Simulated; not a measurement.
Geometry optimisation, DFT PBEsol, scalar-relativistic, plane waves, PAW.

Input file:

```yaml
crystal:
  lattice:
    - [-4.1617, -4.1617, 0.0]
    - [4.1617, -4.1617, 0.0]
    - [0.0, 0.0, 5.3266]
  atoms:
    - { symbol: Si, position: [0.5, 0.5, 0.0] }
    - { symbol: Si, position: [0.0, 0.5, 0.25] }
    - { symbol: O, position: [0.1928, 0.5, 0.0] }
    - { symbol: O, position: [0.0, 0.1928, 0.25] }
    - { symbol: O, position: [0.8072, 0.5, 0.0] }
    - { symbol: O, position: [0.0, 0.8072, 0.25] }
    - { symbol: Si, position: [0.5, 0.5, 0.5] }
    - { symbol: Si, position: [0.0, 0.5, 0.75] }
    - { symbol: O, position: [0.1928, 0.5, 0.5] }
    - { symbol: O, position: [0.0, 0.1928, 0.75] }
    - { symbol: O, position: [0.8072, 0.5, 0.5] }
    - { symbol: O, position: [0.0, 0.8072, 0.75] }
    - { symbol: Si, position: [0.0, 0.0, 0.0] }
    - { symbol: Si, position: [0.5, 0.0, 0.25] }
    - { symbol: O, position: [0.6928, 0.0, 0.0] }
    - { symbol: O, position: [0.5, 0.6928, 0.25] }
    - { symbol: O, position: [0.3072, 0.0, 0.0] }
    - { symbol: O, position: [0.5, 0.3072, 0.25] }
    - { symbol: Si, position: [0.0, 0.0, 0.5] }
    - { symbol: Si, position: [0.5, 0.0, 0.75] }
    - { symbol: O, position: [0.6928, 0.0, 0.5] }
    - { symbol: O, position: [0.5, 0.6928, 0.75] }
    - { symbol: O, position: [0.3072, 0.0, 0.5] }
    - { symbol: O, position: [0.5, 0.3072, 0.75] }
    - { symbol: As, position: [0.75719733, 0.25388445, 0.1167399], spin: 1.0 }
magnetization:
  spin_polarized: true
basis:
  ecutwfc: 420.0
kpoints:
  mp_grid: { grid: [2, 2, 3] }
hamiltonian:
  xc: pbesol
  pseudopotentials: { kind: paw, paw: { folder: soft_1 } }
scf:
  occupations: { method: fermi_dirac, width: 0.05 }
  lower_state_search: "off"
relax:
  f_tol: 0.03
  max_steps: 60
  adjacent_minimum: "off"
output:
  write_density: true
  write_potential: true
  elf: true
  volumetric_format: npy
```

Command:

```bash
$ dft run input.yaml --threads 2 --pin off --max-ram 5120MiB --backend cpu --events-out ev --progress --plain --runs-dir out
```

Problem. Where does it end, and by what steps?

Solution. The forces met the threshold. Limits of this set-up: coarse k mesh, PAW files made for another functional. After 11 steps the energy has fallen by 16.349 eV; As25 moved furthest, 0.48 Å. The start is strongly strained (largest force component 15 eV/Å).

| step | energy less start (eV) | largest force component (eV/Å) | accepted |
| --- | --- | --- | --- |
| 0 | 0.0000 | 14.714 | yes |
| 1 | -9.0691 | 7.898 | yes |
| 2 | -13.2770 | 2.884 | yes |
| 3 | -15.0379 | 1.072 | yes |
| 4 | -15.4810 | 1.757 | yes |
| 5 | -15.7774 | 0.851 | yes |
| 6 | -16.0677 | 1.983 | yes |
| 7 | -16.2347 | 0.773 | yes |
| 8 | -16.3384 | 0.236 | yes |
| 9 | -16.3476 | 0.048 | yes |
| 10 | -16.3476 | 0.113 | no |
| 11 | -16.3489 | 0.015 | yes |

```xyz
25
Lattice="-4.1617 -4.1617 0.0000 4.1617 -4.1617 0.0000 0.0000 0.0000 5.3266" Properties=species:S:1:pos:R:3
Si 0.042 -3.975 -0.005
Si 2.165 -2.291 1.404
O 1.364 -3.027 0.016
O 0.686 -1.197 1.495
O -1.180 -5.857 0.023
O 3.506 -3.449 1.366
Si -0.086 -4.038 2.679
Si 2.161 -2.264 3.970
O 1.456 -3.107 2.693
O 0.703 -1.153 3.891
O -1.284 -5.448 2.685
O 3.507 -3.432 3.989
Si -0.042 -0.191 -0.006
Si -2.166 -1.875 1.404
O -2.982 -2.470 0.023
O 0.654 -4.878 1.367
O -1.365 -1.138 0.016
O -0.687 -2.967 1.496
Si 0.084 -0.127 2.678
Si -2.162 -1.901 3.970
O -2.879 -2.879 2.685
O 0.654 -4.895 3.989
O -1.458 -1.058 2.693
O -0.705 -3.013 3.891
As -2.081 -4.164 0.149
```

Whether the end is a true minimum wasn't checked by a vibrational analysis.

Time of the run: 5.3 min on 2 threads of Intel(R) Xeon(R) Platinum 8259CL CPU @ 2.50GHz (Skylake/Cascade Lake) (shared host), peak memory 0.72 GiB.
